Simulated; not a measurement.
**WSiH3+ (singlet): B2PLYP, RKS PBE0 over a scan of the distance W1–Si2, def2-SVP**

Aim: run WSiH3+ (singlet) with these functionals over a scan of the distance W1–Si2, and hold them against the top wave-function level at the same points.

The runs use an electronic-structure code, Gaussian basis; def2-SVP, all electrons in the functionals, frozen cores in the correlation of double hybrids and RPA.

Plan: B2PLYP, RKS PBE0, at 1.900 Å; 2.075 Å; 2.320 Å; 2.595 Å; 2.863 Å; 3.275 Å; 3.727 Å; 4.360 Å; 5.224 Å; 6.331 Å; 7.692 Å.

19 further runs of the same task are left out: 1 for a known fault of the program, 14 that didn't finish, 4 set aside as unsound or not needed.

## 1. The geometry

The geometry derives from a PBE0/def2-TZVP stationary point (not a proven minimum). One bond is set to the value named and the two fragments are kept rigid. No spin-orbit coupling is included. Elements past krypton take def2 core potentials.

5 atoms, charge 1, spin multiplicity 1.

Atoms are counted from 1 here; the program's logs count them from 0.

Bond lengths: W1–Si2 2.320 Å, W1–H3 1.670 Å, Si2–H4 1.481 Å, Si2–H5 1.489 Å. Angles: Si2–W1–H3 85.6°, W1–Si2–H4 128.0°, W1–Si2–H5 116.5°, H4–Si2–H5 115.1°.

No dispersion term is added.

The geometry shown and the zero of energy belong to the point 2.320 Å. The yardstick, UCCSD(T), and other wave-function levels (R restricted, U unrestricted, valence and pair active spaces) come from earlier runs.

## 2. B2PLYP, 1.900 Å

Input file in.yaml:

```yaml
crystal:
  periodic: [false, false, false]
  atoms:
    - {symbol: W, position_ang: [0.006630, -0.005751, 0.274054]}
    - {symbol: Si, position_ang: [0.008343, 0.000150, -1.625936]}
    - {symbol: H, position_ang: [-1.237709, 1.101508, 0.148967]}
    - {symbol: H, position_ang: [0.526964, 1.048479, -2.533718]}
    - {symbol: H, position_ang: [-0.731027, -1.105186, -2.294974]}
basis:
  gaussian: {orbitals: def2-SVP}
total_charge: 1
magnetization: {spin_polarized: true, initial_magnetization: 0}
hamiltonian: {xc: {name: B2PLYP}}
correlation: {electrons: outside_noble_gas}
```

Launch:

```sh
dft run in.yaml --threads 1 --pin off --events-out ev --progress --plain --max-ram 2393MiB
```

Output:

```text
Functional definition: B2PLYP
  name "B2PLYP"
  cite "Grimme, J. Chem. Phys. 124, 034108 (2006) doi:10.1063/1.2148954"
  cite "Becke, Phys. Rev. A 38, 3098 (1988) doi:10.1103/PhysRevA.38.3098"
  cite "Lee, Yang & Parr, Phys. Rev. B 37, 785 (1988) doi:10.1103/PhysRevB.37.785"
  parameter a = 0.53
  parameter c = 0.27
  exchange = (1 - a)*b88_x + a*exact_x
  correlation = (1 - c)*lyp_c + c*(mp2_os + mp2_ss)
641 factors; integrals over basis functions are off by at most 1.2e-3 eV
mean field evaluation 1: about -9718.8258 eV, gradient 2.6e1 eV
mean field evaluation 2: about -9718.8273 eV, gradient 2.6e1 eV
mean field evaluation 4: about -9722.0581 eV, gradient 4.4e0 eV
mean field evaluation 8: about -9722.1927 eV, gradient 2.9e-1 eV
mean field evaluation 16: about -9722.2789 eV, gradient 2.1e-3 eV
mean field evaluation 32: about -9722.6945 eV, gradient 7.1e0 eV
mean field evaluation 64: about -9722.9993 eV, gradient 9.0e-2 eV
mean field -9722.99983259 eV, -357.3136533615 hartree, gradient 2.1e-6 eV, S^2 1.036816; 7 other end points of the search recorded, 0 dependent functions left out
9 core orbitals not correlated: weight in the atoms' cores, before any rotation towards them, 0.998 or more for the frozen orbitals, at most 0.002 for the correlated occupied ones
reference -9722.99997157 eV, -357.3136584690 hartree; 6, 6 occupied and 50, 50 virtual orbitals, 641 factors
second order -8.15478330 eV of doubles, -0.00000000 eV of singles
Total energy: -9725.20176306 eV, -357.3945728138 hartree
```

Wall time 8.5 s (1 thread of AMD EPYC 9R45, shared host).

From the report: ⟨S²⟩ of the determinant 1.037 (pure singlet: 0.00). The determinant is far from a pure spin state, so its energy mixes those of several spin states (harmless only where they are near-degenerate, as at dissociation).

## 3. B2PLYP, 2.075 Å

Input file in.yaml:

```yaml
crystal:
  periodic: [false, false, false]
  atoms:
    - {symbol: W, position_ang: [0.006608, -0.005827, 0.298561]}
    - {symbol: Si, position_ang: [0.008478, 0.000618, -1.776428]}
    - {symbol: H, position_ang: [-1.237731, 1.101432, 0.173474]}
    - {symbol: H, position_ang: [0.527099, 1.048947, -2.684210]}
    - {symbol: H, position_ang: [-0.730892, -1.104718, -2.445466]}
basis:
  gaussian: {orbitals: def2-SVP}
total_charge: 1
magnetization: {spin_polarized: true, initial_magnetization: 0}
hamiltonian: {xc: {name: B2PLYP}}
correlation: {electrons: outside_noble_gas}
```

Launched as before.

Output, shortened:

```text
Functional definition: B2PLYP
  name "B2PLYP"
  cite "Grimme, J. Chem. Phys. 124, 034108 (2006) doi:10.1063/1.2148954"
  cite "Becke, Phys. Rev. A 38, 3098 (1988) doi:10.1103/PhysRevA.38.3098"
  cite "Lee, Yang & Parr, Phys. Rev. B 37, 785 (1988) doi:10.1103/PhysRevB.37.785"
[...]
642 factors; integrals over basis functions are off by at most 8.6e-4 eV
[...]
mean field -9725.03037793 eV, -357.3882745266 hartree, gradient 2.9e-6 eV, S^2 1.169160; 7 other end points of the search recorded, 0 dependent functions left out
9 core orbitals not correlated: weight in the atoms' cores, before any rotation towards them, 0.999 or more for the frozen orbitals, at most 0.001 for the correlated occupied ones
reference -9725.03051991 eV, -357.3882797441 hartree; 6, 6 occupied and 50, 50 virtual orbitals, 642 factors
second order -8.02486909 eV of doubles, -0.00000000 eV of singles
Total energy: -9727.19723456 eV, -357.4679050390 hartree
```

Run time: 8 s. Hardware: 1 thread of AMD EPYC 9R45, shared host.

From the report: ⟨S²⟩ of the determinant 1.169 (pure singlet: 0.00). The determinant is far from a pure spin state, so its energy mixes those of several spin states (harmless only where they are near-degenerate, as at dissociation).

## 4. B2PLYP, 2.320 Å

Input file in.yaml:

```yaml
crystal:
  periodic: [false, false, false]
  atoms:
    - {symbol: W, position_ang: [0.006577, -0.005934, 0.332874]}
    - {symbol: Si, position_ang: [0.008668, 0.001272, -1.987140]}
    - {symbol: H, position_ang: [-1.237762, 1.101325, 0.207787]}
    - {symbol: H, position_ang: [0.527289, 1.049601, -2.894922]}
    - {symbol: H, position_ang: [-0.730702, -1.104064, -2.656178]}
basis:
  gaussian: {orbitals: def2-SVP}
total_charge: 1
magnetization: {spin_polarized: true, initial_magnetization: 0}
hamiltonian: {xc: {name: B2PLYP}}
correlation: {electrons: outside_noble_gas}
```

Launched as before.

Output, shortened:

```text
Functional definition: B2PLYP
  name "B2PLYP"
  cite "Grimme, J. Chem. Phys. 124, 034108 (2006) doi:10.1063/1.2148954"
  cite "Becke, Phys. Rev. A 38, 3098 (1988) doi:10.1103/PhysRevA.38.3098"
  cite "Lee, Yang & Parr, Phys. Rev. B 37, 785 (1988) doi:10.1103/PhysRevB.37.785"
[...]
642 factors; integrals over basis functions are off by at most 9.2e-4 eV
[...]
mean field -9725.91755808 eV, -357.4208777958 hartree, gradient 2.7e-6 eV, S^2 1.522869; 10 other end points of the search recorded, 0 dependent functions left out
9 core orbitals not correlated: weight in the atoms' cores, before any rotation towards them, 0.999 or more for the frozen orbitals, at most 0.000 for the correlated occupied ones
reference -9725.91770240 eV, -357.4208830992 hartree; 6, 6 occupied and 50, 50 virtual orbitals, 642 factors
second order -7.69883045 eV of doubles, -0.00000000 eV of singles
Total energy: -9727.99638662 eV, -357.4972733354 hartree
```

Wall time 13 s (1 thread of AMD EPYC 9R45, shared host).

From the report: ⟨S²⟩ of the determinant 1.523 (pure singlet: 0.00). The determinant is far from a pure spin state, so its energy mixes those of several spin states (harmless only where they are near-degenerate, as at dissociation).

## 5. B2PLYP, 2.595 Å

Input file in.yaml:

```yaml
crystal:
  periodic: [false, false, false]
  atoms:
    - {symbol: W, position_ang: [0.006543, -0.006054, 0.371381]}
    - {symbol: Si, position_ang: [0.008881, 0.002007, -2.223605]}
    - {symbol: H, position_ang: [-1.237796, 1.101205, 0.246294]}
    - {symbol: H, position_ang: [0.527502, 1.050336, -3.131387]}
    - {symbol: H, position_ang: [-0.730489, -1.103329, -2.892643]}
basis:
  gaussian: {orbitals: def2-SVP}
total_charge: 1
magnetization: {spin_polarized: true, initial_magnetization: 0}
hamiltonian: {xc: {name: B2PLYP}}
correlation: {electrons: outside_noble_gas}
```

Launched as before.

Output, shortened:

```text
Functional definition: B2PLYP
  name "B2PLYP"
  cite "Grimme, J. Chem. Phys. 124, 034108 (2006) doi:10.1063/1.2148954"
  cite "Becke, Phys. Rev. A 38, 3098 (1988) doi:10.1103/PhysRevA.38.3098"
  cite "Lee, Yang & Parr, Phys. Rev. B 37, 785 (1988) doi:10.1103/PhysRevB.37.785"
[...]
642 factors; integrals over basis functions are off by at most 9.5e-4 eV
[...]
mean field -9725.76485090 eV, -357.4152659103 hartree, gradient 2.5e-6 eV, S^2 1.788223; 10 other end points of the search recorded, 0 dependent functions left out
9 core orbitals not correlated: weight in the atoms' cores, before any rotation towards them, 0.999 or more for the frozen orbitals, at most 0.000 for the correlated occupied ones
reference -9725.76499795 eV, -357.4152713144 hartree; 6, 6 occupied and 50, 50 virtual orbitals, 642 factors
second order -7.18165577 eV of doubles, -0.00000000 eV of singles
Total energy: -9727.70404501 eV, -357.4865299795 hartree
```

Run time: 13 s. Hardware: 1 thread of AMD EPYC 9R45, shared host.

From the report: ⟨S²⟩ of the determinant 1.788 (pure singlet: 0.00). The determinant is far from a pure spin state, so its energy mixes those of several spin states (harmless only where they are near-degenerate, as at dissociation).

From 2.320 Å: +28.2 kJ/mol.

## 6. B2PLYP, 2.863 Å

Input file in.yaml:

```yaml
crystal:
  periodic: [false, false, false]
  atoms:
    - {symbol: W, position_ang: [0.006509, -0.006170, 0.408911]}
    - {symbol: Si, position_ang: [0.009089, 0.002722, -2.454074]}
    - {symbol: H, position_ang: [-1.237830, 1.101089, 0.283824]}
    - {symbol: H, position_ang: [0.527710, 1.051051, -3.361856]}
    - {symbol: H, position_ang: [-0.730281, -1.102614, -3.123112]}
basis:
  gaussian: {orbitals: def2-SVP}
total_charge: 1
magnetization: {spin_polarized: true, initial_magnetization: 0}
hamiltonian: {xc: {name: B2PLYP}}
correlation: {electrons: outside_noble_gas}
```

Launched as before.

Output, shortened:

```text
Functional definition: B2PLYP
  name "B2PLYP"
  cite "Grimme, J. Chem. Phys. 124, 034108 (2006) doi:10.1063/1.2148954"
  cite "Becke, Phys. Rev. A 38, 3098 (1988) doi:10.1103/PhysRevA.38.3098"
  cite "Lee, Yang & Parr, Phys. Rev. B 37, 785 (1988) doi:10.1103/PhysRevB.37.785"
[...]
643 factors; integrals over basis functions are off by at most 9.1e-4 eV
[...]
mean field -9725.27801835 eV, -357.3973751442 hartree, gradient 2.7e-6 eV, S^2 1.903530; 10 other end points of the search recorded, 0 dependent functions left out
9 core orbitals not correlated: weight in the atoms' cores, before any rotation towards them, 0.999 or more for the frozen orbitals, at most 0.000 for the correlated occupied ones
reference -9725.27816813 eV, -357.3973806484 hartree; 6, 6 occupied and 50, 50 virtual orbitals, 643 factors
second order -6.65223665 eV of doubles, -0.00000000 eV of singles
Total energy: -9727.07427202 eV, -357.4633862492 hartree
```

Wall time 13 s (1 thread of AMD EPYC 9R45, shared host).

From the report: ⟨S²⟩ of the determinant 1.904 (pure singlet: 0.00). The determinant is far from a pure spin state, so its energy mixes those of several spin states (harmless only where they are near-degenerate, as at dissociation).

From 2.320 Å: +89.0 kJ/mol.

## 7. B2PLYP, 3.275 Å

Input file in.yaml:

```yaml
crystal:
  periodic: [false, false, false]
  atoms:
    - {symbol: W, position_ang: [0.006457, -0.006349, 0.466607]}
    - {symbol: Si, position_ang: [0.009408, 0.003823, -2.808376]}
    - {symbol: H, position_ang: [-1.237882, 1.100910, 0.341520]}
    - {symbol: H, position_ang: [0.528029, 1.052152, -3.716158]}
    - {symbol: H, position_ang: [-0.729962, -1.101513, -3.477414]}
basis:
  gaussian: {orbitals: def2-SVP}
total_charge: 1
magnetization: {spin_polarized: true, initial_magnetization: 0}
hamiltonian: {xc: {name: B2PLYP}}
correlation: {electrons: outside_noble_gas}
```

Same command.

Output, shortened:

```text
Functional definition: B2PLYP
  name "B2PLYP"
  cite "Grimme, J. Chem. Phys. 124, 034108 (2006) doi:10.1063/1.2148954"
  cite "Becke, Phys. Rev. A 38, 3098 (1988) doi:10.1103/PhysRevA.38.3098"
  cite "Lee, Yang & Parr, Phys. Rev. B 37, 785 (1988) doi:10.1103/PhysRevB.37.785"
[...]
643 factors; integrals over basis functions are off by at most 9.5e-4 eV
[...]
mean field -9724.54200459 eV, -357.3703271373 hartree, gradient 2.0e-6 eV, S^2 1.954761; 19 other end points of the search recorded, 0 dependent functions left out
9 core orbitals not correlated: weight in the atoms' cores, before any rotation towards them, 0.999 or more for the frozen orbitals, at most 0.000 for the correlated occupied ones
reference -9724.54215856 eV, -357.3703327955 hartree; 6, 6 occupied and 50, 50 virtual orbitals, 643 factors
second order -6.18349098 eV of doubles, -0.00000000 eV of singles
Total energy: -9726.21170112 eV, -357.4316873531 hartree
```

Run time: 16 s. Hardware: 1 thread of AMD EPYC 9R45, shared host.

From the report: ⟨S²⟩ of the determinant 1.955 (pure singlet: 0.00). The determinant is far from a pure spin state, so its energy mixes those of several spin states (harmless only where they are near-degenerate, as at dissociation).

From 2.320 Å: +172.2 kJ/mol.

## 8. B2PLYP, 3.727 Å

Input file in.yaml:

```yaml
crystal:
  periodic: [false, false, false]
  atoms:
    - {symbol: W, position_ang: [0.006400, -0.006546, 0.529905]}
    - {symbol: Si, position_ang: [0.009759, 0.005030, -3.197076]}
    - {symbol: H, position_ang: [-1.237939, 1.100713, 0.404818]}
    - {symbol: H, position_ang: [0.528380, 1.053359, -4.104858]}
    - {symbol: H, position_ang: [-0.729611, -1.100306, -3.866114]}
basis:
  gaussian: {orbitals: def2-SVP}
total_charge: 1
magnetization: {spin_polarized: true, initial_magnetization: 0}
hamiltonian: {xc: {name: B2PLYP}}
correlation: {electrons: outside_noble_gas}
```

Launched as before.

Output, shortened:

```text
Functional definition: B2PLYP
  name "B2PLYP"
  cite "Grimme, J. Chem. Phys. 124, 034108 (2006) doi:10.1063/1.2148954"
  cite "Becke, Phys. Rev. A 38, 3098 (1988) doi:10.1103/PhysRevA.38.3098"
  cite "Lee, Yang & Parr, Phys. Rev. B 37, 785 (1988) doi:10.1103/PhysRevB.37.785"
[...]
644 factors; integrals over basis functions are off by at most 7.6e-4 eV
[...]
mean field -9723.95201030 eV, -357.3486452472 hartree, gradient 9.1e-6 eV, S^2 1.970890; 20 other end points of the search recorded, 0 dependent functions left out
9 core orbitals not correlated: weight in the atoms' cores, before any rotation towards them, 0.999 or more for the frozen orbitals, at most 0.000 for the correlated occupied ones
reference -9723.95216938 eV, -357.3486510933 hartree; 6, 6 occupied and 50, 50 virtual orbitals, 644 factors
second order -5.98137946 eV of doubles, -0.00000000 eV of singles
Total energy: -9725.56714184 eV, -357.4080002363 hartree
```

Wall time 26 s (1 thread of AMD EPYC 9R45, shared host).

From the report: ⟨S²⟩ of the determinant 1.971 (pure singlet: 0.00). The determinant is far from a pure spin state, so its energy mixes those of several spin states (harmless only where they are near-degenerate, as at dissociation).

From 2.320 Å: +234.4 kJ/mol.

## 9. B2PLYP, 4.360 Å

Input file in.yaml:

```yaml
crystal:
  periodic: [false, false, false]
  atoms:
    - {symbol: W, position_ang: [0.006320, -0.006821, 0.618549]}
    - {symbol: Si, position_ang: [0.010249, 0.006721, -3.741428]}
    - {symbol: H, position_ang: [-1.238019, 1.100438, 0.493462]}
    - {symbol: H, position_ang: [0.528870, 1.055050, -4.649210]}
    - {symbol: H, position_ang: [-0.729121, -1.098615, -4.410466]}
basis:
  gaussian: {orbitals: def2-SVP}
total_charge: 1
magnetization: {spin_polarized: true, initial_magnetization: 0}
hamiltonian: {xc: {name: B2PLYP}}
correlation: {electrons: outside_noble_gas}
```

Launched as before.

Output, shortened:

```text
Functional definition: B2PLYP
  name "B2PLYP"
  cite "Grimme, J. Chem. Phys. 124, 034108 (2006) doi:10.1063/1.2148954"
  cite "Becke, Phys. Rev. A 38, 3098 (1988) doi:10.1103/PhysRevA.38.3098"
  cite "Lee, Yang & Parr, Phys. Rev. B 37, 785 (1988) doi:10.1103/PhysRevB.37.785"
[...]
644 factors; integrals over basis functions are off by at most 7.6e-4 eV
[...]
mean field -9723.44071091 eV, -357.3298553412 hartree, gradient 1.3e-6 eV, S^2 2.002607; 22 other end points of the search recorded, 0 dependent functions left out
9 core orbitals not correlated: weight in the atoms' cores, before any rotation towards them, 0.999 or more for the frozen orbitals, at most 0.000 for the correlated occupied ones
reference -9723.44087746 eV, -357.3298614618 hartree; 6, 6 occupied and 50, 50 virtual orbitals, 644 factors
second order -5.80612645 eV of doubles, -0.00000000 eV of singles
Total energy: -9725.00853161 eV, -357.3874716890 hartree
```

Wall time 46 s (1 thread of AMD EPYC 9R45, shared host).

From the report: ⟨S²⟩ of the determinant 2.003 (pure singlet: 0.00). The determinant is far from a pure spin state, so its energy mixes those of several spin states (harmless only where they are near-degenerate, as at dissociation).

From 2.320 Å: +288.3 kJ/mol.

## 10. B2PLYP, 5.224 Å

Input file in.yaml:

```yaml
crystal:
  periodic: [false, false, false]
  atoms:
    - {symbol: W, position_ang: [0.290193, -0.219786, 3.474765]}
    - {symbol: Si, position_ang: [0.294901, -0.203560, -1.749208]}
    - {symbol: H, position_ang: [-0.954146, 0.887473, 3.349678]}
    - {symbol: H, position_ang: [0.813522, 0.844769, -2.656990]}
    - {symbol: H, position_ang: [-0.444469, -1.308896, -2.418246]}
basis:
  gaussian: {orbitals: def2-SVP}
total_charge: 1
magnetization: {spin_polarized: true, initial_magnetization: 0}
hamiltonian: {xc: {name: B2PLYP}}
correlation: {electrons: outside_noble_gas}
```

The command is unchanged.

Output, shortened:

```text
Functional definition: B2PLYP
  name "B2PLYP"
  cite "Grimme, J. Chem. Phys. 124, 034108 (2006) doi:10.1063/1.2148954"
  cite "Becke, Phys. Rev. A 38, 3098 (1988) doi:10.1103/PhysRevA.38.3098"
  cite "Lee, Yang & Parr, Phys. Rev. B 37, 785 (1988) doi:10.1103/PhysRevB.37.785"
[...]
644 factors; integrals over basis functions are off by at most 7.6e-4 eV
[...]
mean field -9723.09980308 eV, -357.3173272095 hartree, gradient 1.2e-8 eV, S^2 2.187108; 27 other end points of the search recorded, 0 dependent functions left out
9 core orbitals not correlated: weight in the atoms' cores, before any rotation towards them, 0.999 or more for the frozen orbitals, at most 0.000 for the correlated occupied ones
reference -9723.09997933 eV, -357.3173336867 hartree; 6, 6 occupied and 50, 50 virtual orbitals, 644 factors
second order -5.52860607 eV of doubles, -0.00000000 eV of singles
Total energy: -9724.59270297 eV, -357.3721902686 hartree
```

Run time: 77 s. Hardware: 1 thread of AMD EPYC 9R45, shared host.

From the report: ⟨S²⟩ of the determinant 2.187 (pure singlet: 0.00). The determinant is far from a pure spin state, so its energy mixes those of several spin states (harmless only where they are near-degenerate, as at dissociation).

From 2.320 Å: +328.4 kJ/mol.

## 11. B2PLYP, 6.331 Å

Input file in.yaml:

```yaml
crystal:
  periodic: [false, false, false]
  atoms:
    - {symbol: W, position_ang: [0.289594, -0.221849, 4.138962]}
    - {symbol: Si, position_ang: [0.295300, -0.202185, -2.192005]}
    - {symbol: H, position_ang: [-0.954745, 0.885410, 4.013875]}
    - {symbol: H, position_ang: [0.813921, 0.846144, -3.099787]}
    - {symbol: H, position_ang: [-0.444070, -1.307521, -2.861043]}
basis:
  gaussian: {orbitals: def2-SVP}
total_charge: 1
magnetization: {spin_polarized: true, initial_magnetization: 0}
hamiltonian: {xc: {name: B2PLYP}}
correlation: {electrons: outside_noble_gas}
```

The command is unchanged.

Output, shortened:

```text
Functional definition: B2PLYP
  name "B2PLYP"
  cite "Grimme, J. Chem. Phys. 124, 034108 (2006) doi:10.1063/1.2148954"
  cite "Becke, Phys. Rev. A 38, 3098 (1988) doi:10.1103/PhysRevA.38.3098"
  cite "Lee, Yang & Parr, Phys. Rev. B 37, 785 (1988) doi:10.1103/PhysRevB.37.785"
[...]
644 factors; integrals over basis functions are off by at most 7.6e-4 eV
[...]
mean field -9722.93067366 eV, -357.3111118180 hartree, gradient 7.1e-10 eV, S^2 2.313416; 27 other end points of the search recorded, 0 dependent functions left out
9 core orbitals not correlated: weight in the atoms' cores, before any rotation towards them, 0.999 or more for the frozen orbitals, at most 0.000 for the correlated occupied ones
reference -9722.93086363 eV, -357.3111187993 hartree; 6, 6 occupied and 50, 50 virtual orbitals, 644 factors
second order -5.36470007 eV of doubles, -0.00000000 eV of singles
Total energy: -9724.37933265 eV, -357.3643490540 hartree
```

Run time: 1.9 min. Hardware: 1 thread of AMD EPYC 9R45, shared host.

From the report: ⟨S²⟩ of the determinant 2.313 (pure singlet: 0.00). The determinant is far from a pure spin state, so its energy mixes those of several spin states (harmless only where they are near-degenerate, as at dissociation).

From 2.320 Å: +349.0 kJ/mol.

(Part 1 of 2 ends here.)
